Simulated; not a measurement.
# AlN: Nb on a Al site

Aim: put Nb on a Al site into a supercell of AlN, relax it, and see where its spin, its levels and any extra charge sit.

Computed with an electronic-structure code (DFT PBE, scalar-relativistic, plane waves, PAW, unless a step's input says otherwise).

### Step 1. The starting structure

The structure is cubic, space group F-43m (No. 216). Conventional cell: a = 4.368 Å, b = 4.368 Å, c = 4.368 Å, α = 90.00°, β = 90.00°, γ = 90.00°. Around Al (site symmetry -43m) lie 4 N at 1.89 Å. N (site symmetry -43m) has 4 Al at 1.89 Å as nearest neighbours.

Structure file:

```cif
data_structure
_symmetry_space_group_name_H-M 'P 1'
_symmetry_Int_Tables_number 1
_cell_length_a 9.2659
_cell_length_b 9.2659
_cell_length_c 9.2659
_cell_angle_alpha 60.000
_cell_angle_beta 60.000
_cell_angle_gamma 60.000
_cell_volume 562.53
loop_
_atom_site_label
_atom_site_type_symbol
_atom_site_fract_x
_atom_site_fract_y
_atom_site_fract_z
_atom_site_occupancy
Al1 Al 0.00000 0.00000 0.00000 1
Al2 Al 0.00000 0.00000 0.33333 1
Al3 Al 0.00000 0.00000 0.66667 1
Al4 Al 0.00000 0.33333 0.00000 1
Al5 Al 0.00000 0.33333 0.33333 1
Al6 Al 0.00000 0.33333 0.66667 1
Al7 Al 0.00000 0.66667 0.00000 1
Al8 Al 0.00000 0.66667 0.33333 1
Al9 Al 0.00000 0.66667 0.66667 1
Al10 Al 0.33333 0.00000 0.00000 1
Al11 Al 0.33333 0.00000 0.33333 1
Al12 Al 0.33333 0.00000 0.66667 1
Al13 Al 0.33333 0.33333 0.00000 1
Al14 Al 0.33333 0.33333 0.33333 1
Al15 Al 0.33333 0.33333 0.66667 1
Al16 Al 0.33333 0.66667 0.00000 1
Al17 Al 0.33333 0.66667 0.33333 1
Al18 Al 0.33333 0.66667 0.66667 1
Al19 Al 0.66667 0.00000 0.00000 1
Al20 Al 0.66667 0.00000 0.33333 1
Al21 Al 0.66667 0.00000 0.66667 1
Al22 Al 0.66667 0.33333 0.00000 1
Al23 Al 0.66667 0.33333 0.33333 1
Al24 Al 0.66667 0.33333 0.66667 1
Al25 Al 0.66667 0.66667 0.00000 1
Al26 Al 0.66667 0.66667 0.33333 1
Al27 Al 0.66667 0.66667 0.66667 1
N1 N 0.25000 0.25000 0.25000 1
N2 N 0.25000 0.25000 0.58333 1
N3 N 0.25000 0.25000 0.91667 1
N4 N 0.25000 0.58333 0.25000 1
N5 N 0.25000 0.58333 0.58333 1
N6 N 0.25000 0.58333 0.91667 1
N7 N 0.25000 0.91667 0.25000 1
N8 N 0.25000 0.91667 0.58333 1
N9 N 0.25000 0.91667 0.91667 1
N10 N 0.58333 0.25000 0.25000 1
N11 N 0.58333 0.25000 0.58333 1
N12 N 0.58333 0.25000 0.91667 1
N13 N 0.58333 0.58333 0.25000 1
N14 N 0.58333 0.58333 0.58333 1
N15 N 0.58333 0.58333 0.91667 1
N16 N 0.58333 0.91667 0.25000 1
N17 N 0.58333 0.91667 0.58333 1
N18 N 0.58333 0.91667 0.91667 1
N19 N 0.91667 0.25000 0.25000 1
N20 N 0.91667 0.25000 0.58333 1
N21 N 0.91667 0.25000 0.91667 1
N22 N 0.91667 0.58333 0.25000 1
N23 N 0.91667 0.58333 0.58333 1
N24 N 0.91667 0.58333 0.91667 1
N25 N 0.91667 0.91667 0.25000 1
N26 N 0.91667 0.91667 0.58333 1
N27 N 0.91667 0.91667 0.91667 1
```

The runs take a perfect supercell of 54 atoms; the defect goes to fractional position (0.000, 0.000, 0.000).

### Step 2. The perfect supercell

input.yaml

```yaml
crystal:
  lattice:
    - [0.0, 6.551981, 6.551981]
    - [6.551981, 0.0, 6.551981]
    - [6.551981, 6.551981, 0.0]
  atoms:
    - { symbol: Al, position: [0.0, 0.0, 0.0] }
    - { symbol: Al, position: [0.0, 0.0, 0.333333] }
    - { symbol: Al, position: [0.0, 0.0, 0.666667] }
    - { symbol: Al, position: [0.0, 0.333333, 0.0] }
    - { symbol: Al, position: [0.0, 0.333333, 0.333333] }
    - { symbol: Al, position: [0.0, 0.333333, 0.666667] }
    - { symbol: Al, position: [0.0, 0.666667, 0.0] }
    - { symbol: Al, position: [0.0, 0.666667, 0.333333] }
    - { symbol: Al, position: [0.0, 0.666667, 0.666667] }
    - { symbol: Al, position: [0.333333, 0.0, 0.0] }
    - { symbol: Al, position: [0.333333, 0.0, 0.333333] }
    - { symbol: Al, position: [0.333333, 0.0, 0.666667] }
    - { symbol: Al, position: [0.333333, 0.333333, 0.0] }
    - { symbol: Al, position: [0.333333, 0.333333, 0.333333] }
    - { symbol: Al, position: [0.333333, 0.333333, 0.666667] }
    - { symbol: Al, position: [0.333333, 0.666667, 0.0] }
    - { symbol: Al, position: [0.333333, 0.666667, 0.333333] }
    - { symbol: Al, position: [0.333333, 0.666667, 0.666667] }
    - { symbol: Al, position: [0.666667, 0.0, 0.0] }
    - { symbol: Al, position: [0.666667, 0.0, 0.333333] }
    - { symbol: Al, position: [0.666667, 0.0, 0.666667] }
    - { symbol: Al, position: [0.666667, 0.333333, 0.0] }
    - { symbol: Al, position: [0.666667, 0.333333, 0.333333] }
    - { symbol: Al, position: [0.666667, 0.333333, 0.666667] }
    - { symbol: Al, position: [0.666667, 0.666667, 0.0] }
    - { symbol: Al, position: [0.666667, 0.666667, 0.333333] }
    - { symbol: Al, position: [0.666667, 0.666667, 0.666667] }
    - { symbol: "N", position: [0.25, 0.25, 0.25] }
    - { symbol: "N", position: [0.25, 0.25, 0.583333] }
    - { symbol: "N", position: [0.25, 0.25, 0.916667] }
    - { symbol: "N", position: [0.25, 0.583333, 0.25] }
    - { symbol: "N", position: [0.25, 0.583333, 0.583333] }
    - { symbol: "N", position: [0.25, 0.583333, 0.916667] }
    - { symbol: "N", position: [0.25, 0.916667, 0.25] }
    - { symbol: "N", position: [0.25, 0.916667, 0.583333] }
    - { symbol: "N", position: [0.25, 0.916667, 0.916667] }
    - { symbol: "N", position: [0.583333, 0.25, 0.25] }
    - { symbol: "N", position: [0.583333, 0.25, 0.583333] }
    - { symbol: "N", position: [0.583333, 0.25, 0.916667] }
    - { symbol: "N", position: [0.583333, 0.583333, 0.25] }
    - { symbol: "N", position: [0.583333, 0.583333, 0.583333] }
    - { symbol: "N", position: [0.583333, 0.583333, 0.916667] }
    - { symbol: "N", position: [0.583333, 0.916667, 0.25] }
    - { symbol: "N", position: [0.583333, 0.916667, 0.583333] }
    - { symbol: "N", position: [0.583333, 0.916667, 0.916667] }
    - { symbol: "N", position: [0.916667, 0.25, 0.25] }
    - { symbol: "N", position: [0.916667, 0.25, 0.583333] }
    - { symbol: "N", position: [0.916667, 0.25, 0.916667] }
    - { symbol: "N", position: [0.916667, 0.583333, 0.25] }
    - { symbol: "N", position: [0.916667, 0.583333, 0.583333] }
    - { symbol: "N", position: [0.916667, 0.583333, 0.916667] }
    - { symbol: "N", position: [0.916667, 0.916667, 0.25] }
    - { symbol: "N", position: [0.916667, 0.916667, 0.583333] }
    - { symbol: "N", position: [0.916667, 0.916667, 0.916667] }
basis:
  ecutwfc: 420
  fft_grid_basis: typed
kpoints:
  mp_grid: { grid: [2, 2, 2] }
hamiltonian:
  xc: pbe
  pseudopotentials: { kind: paw }
scf:
  occupations: { method: gaussian, width: 0.05 }
output:
  forces: true
  stress: false
  eigenvalues: true
  bader: false
  write_density: true
  volumetric_format: npy
```

Command:

```bash
$ dft run input.yaml --threads 4 --pin off --max-ram 10240MiB --backend cpu --events-out ev --progress --plain --runs-dir out
```

Log, shortened:

```text
Warning: the atoms were moved onto the symmetric positions of the space group found under crystal.symmetry.tolerance 1.0e-5 (fractional; no operation is sought that the atoms, as they stand in a round, miss by more than twice it, and no atom is moved by as much as it), and the run uses [...]
Warning: RAYON_NUM_THREADS=4 ignored (pool sized by the plan → 4); use --threads N
[...]
Pseudopotentials: kind: paw
Pseudopotential: Al, paw, valence charge 3, recommended cutoff 420 eV (normal), Al.paw
Pseudopotential: N, paw, valence charge 5, recommended cutoff 420 eV (normal), N.paw
Functional definition: PBE
[...]
Crystal: 54 atoms, lattice volume = 562.533 Å³
Basis set: ecut = 420 eV, 10969 PW (Γ), exchange–correlation on 128×128×128 points (8 copies of the dense FFT grid, shifted against one another)
[...]
k-points: 3 of 8
[...]
SCF iter   1: F=—  HF=-24953.442006 eV  |F-HF|=—  |Δ(HF+E_count)|=         —  Δρ=7.39e-4  dr2=9.72e-4  ethr=1.77e-3  ⟨swp⟩=5.0  Hψ=1990  notcnv=0  defer=85
[...]
SCF iter   6: F=-24953.444190 eV  HF=-24953.444190 eV  |F-HF|=8.96e-9  |Δ(HF+E_count)|=   5.90e-8  Δρ=2.33e-6  dr2=1.89e-8  ethr=4.63e-11  ⟨swp⟩=7.7  Hψ=1372  notcnv=0
[...]
SCF converged after 6 iterations
Free energy (F): -24953.444190 eV
[...]
E sigma→0 (E₀):  -24953.444190 eV
Fermi energy:    8.634988 eV
[...]
--- Forces (eV/Å), atoms counted from 1 ---
  atom   1  Al    -0.00000000     0.00000000    -0.00000000
  atom   2  Al    -0.00000000     0.00000000    -0.00000000
  atom   3  Al    -0.00000000     0.00000000    -0.00000000
  atom   4  Al    -0.00000000     0.00000000    -0.00000000
  atom   5  Al    -0.00000000     0.00000000    -0.00000000
  atom   6  Al    -0.00000000     0.00000000    -0.00000000
  atom   7  Al    -0.00000000     0.00000000    -0.00000000
  atom   8  Al    -0.00000000     0.00000000     0.00000000
[...]
--- Band table (eV) ---
[...]
```

Wall time 4 s (4 threads of Intel Xeon Platinum 8259CL at 2.50GHz (Skylake/Cascade Lake), shared host); peak memory 1.6 GiB.

### Step 3. Relaxing the defect cell


input.yaml

```yaml
crystal:
  lattice:
    - [0.0, 6.551981, 6.551981]
    - [6.551981, 0.0, 6.551981]
    - [6.551981, 6.551981, 0.0]
  atoms:
    - { symbol: Nb, position: [0.0036493271, -0.0001221201, -0.0027309845], spin: 0.5 }
    - { symbol: Al, position: [-0.010463885, 0.0001197299, 0.3386047841] }
    - { symbol: Al, position: [-0.0074201887, 0.0045210091, 0.6687449453] }
    - { symbol: Al, position: [-0.000403584, 0.3372338642, -0.0001827466] }
    - { symbol: Al, position: [0.0, 0.333333, 0.333333] }
    - { symbol: Al, position: [-0.00210475, 0.3338495794, 0.66568584] }
    - { symbol: Al, position: [0.0068630963, 0.6677293028, -0.0104042782] }
    - { symbol: Al, position: [-0.0014830579, 0.6704535985, 0.3283442593] }
    - { symbol: Al, position: [0.0, 0.666667, 0.666667] }
    - { symbol: Al, position: [0.3430928958, -0.0003687527, -0.004781284] }
    - { symbol: Al, position: [0.333333, 0.0, 0.333333] }
    - { symbol: Al, position: [0.3309505484, 0.0005967362, 0.667065094] }
    - { symbol: Al, position: [0.333333, 0.333333, 0.0] }
    - { symbol: Al, position: [0.333333, 0.333333, 0.333333] }
    - { symbol: Al, position: [0.333333, 0.333333, 0.666667] }
    - { symbol: Al, position: [0.3320349133, 0.6720674748, 0.0003242972] }
    - { symbol: Al, position: [0.333333, 0.666667, 0.333333] }
    - { symbol: Al, position: [0.333333, 0.666667, 0.666667] }
    - { symbol: Al, position: [0.6664556538, 2.74715e-05, -0.0026714003] }
    - { symbol: Al, position: [0.6732278018, -0.0070093492, 0.3317784828] }
    - { symbol: Al, position: [0.666667, 0.0, 0.666667] }
    - { symbol: Al, position: [0.6666155532, 0.3291187744, -0.0004727615] }
    - { symbol: Al, position: [0.666667, 0.333333, 0.333333] }
    - { symbol: Al, position: [0.666667, 0.333333, 0.666667] }
    - { symbol: Al, position: [0.666667, 0.666667, 0.0] }
    - { symbol: Al, position: [0.666667, 0.666667, 0.333333] }
    - { symbol: Al, position: [0.666667, 0.666667, 0.666667] }
    - { symbol: "N", position: [0.25, 0.25, 0.25] }
    - { symbol: "N", position: [0.25, 0.25, 0.583333] }
    - { symbol: "N", position: [0.25, 0.25, 0.916667] }
    - { symbol: "N", position: [0.25, 0.583333, 0.25] }
    - { symbol: "N", position: [0.25, 0.583333, 0.583333] }
    - { symbol: "N", position: [0.25, 0.583333, 0.916667] }
    - { symbol: "N", position: [0.25, 0.916667, 0.25] }
    - { symbol: "N", position: [0.25, 0.916667, 0.583333] }
    - { symbol: "N", position: [0.2458673113, 0.9160024752, 0.9190886951], spin: 0.5 }
    - { symbol: "N", position: [0.583333, 0.25, 0.25] }
    - { symbol: "N", position: [0.583333, 0.25, 0.583333] }
    - { symbol: "N", position: [0.583333, 0.25, 0.916667] }
    - { symbol: "N", position: [0.583333, 0.583333, 0.25] }
    - { symbol: "N", position: [0.583333, 0.583333, 0.583333] }
    - { symbol: "N", position: [0.583333, 0.583333, 0.916667] }
    - { symbol: "N", position: [0.583333, 0.916667, 0.25] }
    - { symbol: "N", position: [0.583333, 0.916667, 0.583333] }
    - { symbol: "N", position: [0.583333, 0.916667, 0.916667] }
    - { symbol: "N", position: [0.916667, 0.25, 0.25] }
    - { symbol: "N", position: [0.916667, 0.25, 0.583333] }
    - { symbol: "N", position: [0.9210350634, 0.2463154511, 0.9179112962], spin: 0.5 }
    - { symbol: "N", position: [0.916667, 0.583333, 0.25] }
    - { symbol: "N", position: [0.916667, 0.583333, 0.583333] }
    - { symbol: "N", position: [0.916667, 0.583333, 0.916667] }
    - { symbol: "N", position: [0.9174704823, 0.9157935543, 0.2514428421], spin: 0.5 }
    - { symbol: "N", position: [0.916667, 0.916667, 0.583333] }
    - { symbol: "N", position: [0.918343461, 0.9207945687, 0.9186502617], spin: 0.5 }
magnetization:
  spin_polarized: true
basis:
  ecutwfc: 420
  fft_grid_basis: typed
kpoints:
  mp_grid: { grid: [2, 2, 2] }
hamiltonian:
  xc: pbe
  pseudopotentials: { kind: paw }
scf:
  occupations: { method: gaussian, width: 0.05 }
output:
  forces: true
  stress: false
  eigenvalues: false
  bader: false
  write_density: false
  volumetric_format: npy
  populations: true
relax:
  adjacent_minimum: "off"
  max_steps: 25
  f_tol: 0.05
```

Command:

```bash
$ dft run input.yaml --threads 4 --pin off --max-ram 10240MiB --backend cpu --events-out ev --progress --plain --runs-dir out
```

Log:

```text
settings of this run that can trade accuracy for cost: output.eigenvalues: false. Do not mix this run's numbers with those of runs without the same settings; the input reference describes each key
Warning: RAYON_NUM_THREADS=4 ignored (pool sized by the plan → 4); use --threads N
Engine: dft, x86_64-unknown-linux-gnu
[... 1 set-up line as earlier in the session ...]
Pseudopotential: Nb, paw, valence charge 13, recommended cutoff 420 eV (normal), Nb.paw
[... 3 set-up lines as earlier in the session ...]
  parameter kappa = 0.804
  parameter beta = 0.06672455060314922
  exchange = pbe_x(kappa = kappa, mu = beta*pi^2/3)
  correlation = pbe_c(beta = beta)
Crystal: 54 atoms, lattice volume = 562.533 Å³
Basis set: ecut = 420 eV, 10969 PW (Γ), exchange–correlation on 128×128×128 points (8 copies of the dense FFT grid, shifted against one another)
Bands: 169, of which v1, the nominal top of the filled ones, is band 113 counted from 1 (112 counted from 0)
Symmetry: 1 space group operations
Space group: P1 (ITA 1), of the structure as read, at distance tolerance 8.3e-5 Å
Magnetic group: BNS 1.1 (UNI 1), of the structure as read, at distance tolerance 8.3e-5 Å
k-points: 8
Non-local potential: Nb, projectors of the file, l = 0: 3, l = 1: 2, l = 2: 2, l = 3: 1
Non-local potential: Al, projectors of the file, l = 0: 2, l = 1: 2, l = 2: 1
Non-local potential: N, projectors of the file, l = 0: 2, l = 1: 2, l = 2: 1
PAW form: soft (Blöchl's): semilocal exchange-correlation on the pseudo side does not see the compensation charge
PAW one-centre angular grid: Nb, 590 points (default); XC on 64 Gauss nodes
PAW one-centre angular grid: Al, 110 points (default); XC on 64 Gauss nodes
PAW one-centre angular grid: N, 110 points (default); XC on 64 Gauss nodes
Initial density: superposition of atomic densities (chi_scale 0.1, normalization cell, long waves kept (reshape's long-wave potential 0.19 eV rms))
Starting moments: Σ|m| = 2.5 μB on 5 of 54 sites
Initial wavefunctions: pseudopotential atomic-orbital guess
Functional: x = pbe(κ = 0.804, μ = 0.2195149727645171), c = pbe(β = 0.06672455060314922)
SCF iter   1: F=—  HF=-28970.634015 eV  |F-HF|=—  |Δ(HF+E_count)|=         —  Δρ=6.66e-2 (↑6.44e-2 ↓6.66e-2)  dr2=1.17e2  dr2_m=3.51e-1  M=0.969 μB ∫|m|=1.018 μB  β_m=0.30  ethr=3.10e-3  ⟨swp⟩=5.2  Hψ=10536  notcnv=0  defer=459
Mixer restart at iter 1: flushing history
preconditioner: auto → Kerker (q_TF=auto, 2.344 Å⁻¹)  [metal: Δε(μ)=0.005 eV  Ē_g=14.000 eV  σ=0.050 eV  W_gap=0.06  n_scr=112 (ndim 8)  ℏωp=23.1 eV  f_vac=0.000  D(μ)=12.21/eV (n_scr^D=64)]
spin=Collinear: Kerker preconditioning applied to the charge; magnetization (m = ρ↑ − ρ↓) channel mixes plain (no charge-response kernel on spin).
SCF iter   2: F=—  HF=-28958.048851 eV  |F-HF|=—  |Δ(HF+E_count)|=    1.26e1  Δρ=3.87e-2 (↑3.58e-2 ↓3.87e-2)  dr2=3.95e1  dr2_m=2.03e-1  M=0.941 μB ∫|m|=0.987 μB  β_m=0.48  ethr=3.10e-3  ⟨swp⟩=2.1  Hψ=4920  notcnv=0  defer=784
SCF iter   3: F=—  HF=-28960.965681 eV  |F-HF|=—  |Δ(HF+E_count)|=    2.92e0  Δρ=1.56e-2 (↑1.42e-2 ↓1.56e-2)  dr2=4.50e0  dr2_m=3.61e-2  M=1.088 μB ∫|m|=1.105 μB  β_m=0.74  ethr=3.10e-3  ⟨swp⟩=2.9  Hψ=4892  notcnv=0  defer=786
SCF iter   4: F=—  HF=-28961.834130 eV  |F-HF|=—  |Δ(HF+E_count)|=   8.68e-1  Δρ=3.11e-3 (↑3.11e-3 ↓2.93e-3)  dr2=3.12e-1  dr2_m=1.35e-3  M=1.250 μB ∫|m|=1.284 μB  β_m=0.87  ethr=1.99e-3  ⟨swp⟩=2.4  Hψ=4822  notcnv=0  defer=774
SCF iter   5: F=—  HF=-28961.978912 eV  |F-HF|=—  |Δ(HF+E_count)|=   1.45e-1  Δρ=1.28e-3 (↑1.28e-3 ↓8.86e-4)  dr2=3.16e-2  dr2_m=1.31e-3  M=1.250 μB ∫|m|=1.319 μB  β_m=0.94  ethr=1.38e-4  ⟨swp⟩=2.0  Hψ=4735  notcnv=0  defer=787
SCF iter   6: F=—  HF=-28961.988478 eV  |F-HF|=—  |Δ(HF+E_count)|=         —  Δρ=7.00e-4 (↑7.00e-4 ↓5.08e-4)  dr2=9.41e-3  dr2_m=4.39e-4  M=1.250 μB ∫|m|=1.319 μB  β_m=0.94  ethr=1.40e-5  ⟨swp⟩=2.0  Hψ=4547  notcnv=0  defer=787
Mixer restart at iter 6: flushing history
[... 124 lines left out ...]
    - { symbol: Al, position: [0.6671264695185022, 0.6665259236047385, 0.6660193311334902] }
    - { symbol: N, position: [0.24923821478729516, 0.2503764459472406, 0.25026962386585405] }
    - { symbol: N, position: [0.24968272836268143, 0.250111849264406, 0.583443545467735] }
    - { symbol: N, position: [0.24970022932821465, 0.25005237980009665, 0.9168944826212893] }
    - { symbol: N, position: [0.24964416526946134, 0.5838803171775107, 0.24969402736215512] }
    - { symbol: N, position: [0.24982121148223713, 0.583495485853131, 0.5833165654578776] }
    - { symbol: N, position: [0.24953369580211376, 0.5837539574248203, 0.9168977258410904] }
    - { symbol: N, position: [0.24957967599059228, 0.9170300489275364, 0.24990016824268146] }
    - { symbol: N, position: [0.2494226238090022, 0.9170205688399533, 0.5836983381460739] }
    - { symbol: N, position: [0.270521046586378, 0.9102869740647027, 0.9094575356582824] }
    - { symbol: N, position: [0.5825671691307629, 0.2505667176926395, 0.24999076562412303] }
    - { symbol: N, position: [0.583000910989733, 0.24999301691956732, 0.5834980526710778] }
    - { symbol: N, position: [0.5827535240394413, 0.25024485852018014, 0.9170126783249999] }
    - { symbol: N, position: [0.583054302081496, 0.5837979285273278, 0.2495307782311752] }
    - { symbol: N, position: [0.5829359747891544, 0.5836657957336205, 0.5835751164409528] }
    - { symbol: N, position: [0.5847258856630121, 0.5835532181653592, 0.9156538976466135] }
    - { symbol: N, position: [0.5824689012350814, 0.9170746326802668, 0.2501353057283957] }
    - { symbol: N, position: [0.5849721650459692, 0.9162453548721694, 0.5826540191311204] }
    - { symbol: N, position: [0.5846027358311413, 0.9162591737514497, 0.9156557252297803] }
    - { symbol: N, position: [0.9160156331397893, 0.2504778270946461, 0.25028616402615356] }
    - { symbol: N, position: [0.9159872976965121, 0.2503146491743026, 0.5834171169857166] }
    - { symbol: N, position: [0.9109583368136489, 0.2655947052041674, 0.9118575212303622] }
    - { symbol: N, position: [0.9160242891456578, 0.5832533984853276, 0.250306826446436] }
    - { symbol: N, position: [0.9166750505214482, 0.5839716982041626, 0.5830861749408708] }
    - { symbol: N, position: [0.9166486821754674, 0.5835826415597825, 0.9157333988319464] }
    - { symbol: N, position: [0.9107706627387915, 0.912711591040386, 0.26370649805759516] }
    - { symbol: N, position: [0.9165559943947973, 0.9162792848026141, 0.5829266925764042] }
    - { symbol: N, position: [0.9103603965117427, 0.9113958191988226, 0.911836032238471] }
--- Löwdin populations: 54 sites ---
  site symbol       q [e]    m [muB]
     0     Nb     12.0281     1.0237
     1     Al      1.9476     0.0134
     2     Al      1.9486     0.0131
     3     Al      1.9476     0.0130
     4     Al      1.9352     0.0011
     5     Al      1.9485     0.0134
     6     Al      1.9480     0.0129
     7     Al      1.9479     0.0136
     8     Al      1.9218     0.0046
     9     Al      1.9463     0.0079
    10     Al      1.9362    -0.0004
    11     Al      1.9475     0.0088
    12     Al      1.9362    -0.0006
    13     Al      1.9361    -0.0003
    14     Al      1.9309     0.0007
    15     Al      1.9466     0.0080
    16     Al      1.9309     0.0009
    17     Al      1.9311     0.0007
    18     Al      1.9437     0.0089
    19     Al      1.9436     0.0101
    20     Al      1.9212     0.0040
    21     Al      1.9435     0.0092
    22     Al      1.9302     0.0015
    23     Al      1.9306     0.0014
    24     Al      1.9211     0.0039
    25     Al      1.9304     0.0015
    26     Al      1.9213     0.0040
    27      N      6.0136     0.0002
    28      N      6.0134     0.0008
    29      N      6.0136     0.0010
    30      N      6.0136     0.0008
    31      N      6.0144    -0.0006
    32      N      6.0133     0.0009
    33      N      6.0136     0.0009
    34      N      6.0131     0.0008
    35      N      5.8657    -0.0057
    36      N      6.0153     0.0015
    37      N      6.0141     0.0001
    38      N      6.0148     0.0016
    39      N      6.0140     0.0002
    40      N      6.0141     0.0001
    41      N      6.0239     0.0010
    42      N      6.0151     0.0016
    43      N      6.0241     0.0013
    44      N      6.0239     0.0009
    45      N      6.0149     0.0001
    46      N      6.0142    -0.0001
    47      N      5.8770     0.0078
    48      N      6.0146     0.0001
    49      N      6.0240     0.0026
    50      N      6.0243     0.0023
    51      N      5.8766     0.0092
    52      N      6.0239     0.0023
    53      N      5.8768     0.0066
  spilling = 0.007608 (of n_electrons = 226.000000)
settings of this run that can trade accuracy for cost: output.eigenvalues: false. Do not mix this run's numbers with those of runs without the same settings; the input reference describes each key
```

Run time: 5.2 min. Hardware: 4 threads of Intel Xeon Platinum 8259CL at 2.50GHz (Skylake/Cascade Lake), shared host; peak memory 3 GiB.

| step | energy from step 1 (eV) | largest force component (eV/Å) |
| --- | --- | --- |
| 1 | 0.000 | 3.406 |
| 2 | -1.616 | 1.227 |
| 3 | -1.867 | 0.139 |
| 4 | -1.871 | 0.033 |
| 5 | -1.871 | 0.021 |
| 6 | -1.871 | 0.019 |
| 7 | -1.871 | 0.018 |
| 8 | -1.872 | 0.041 |

[end of part 1 of 3]
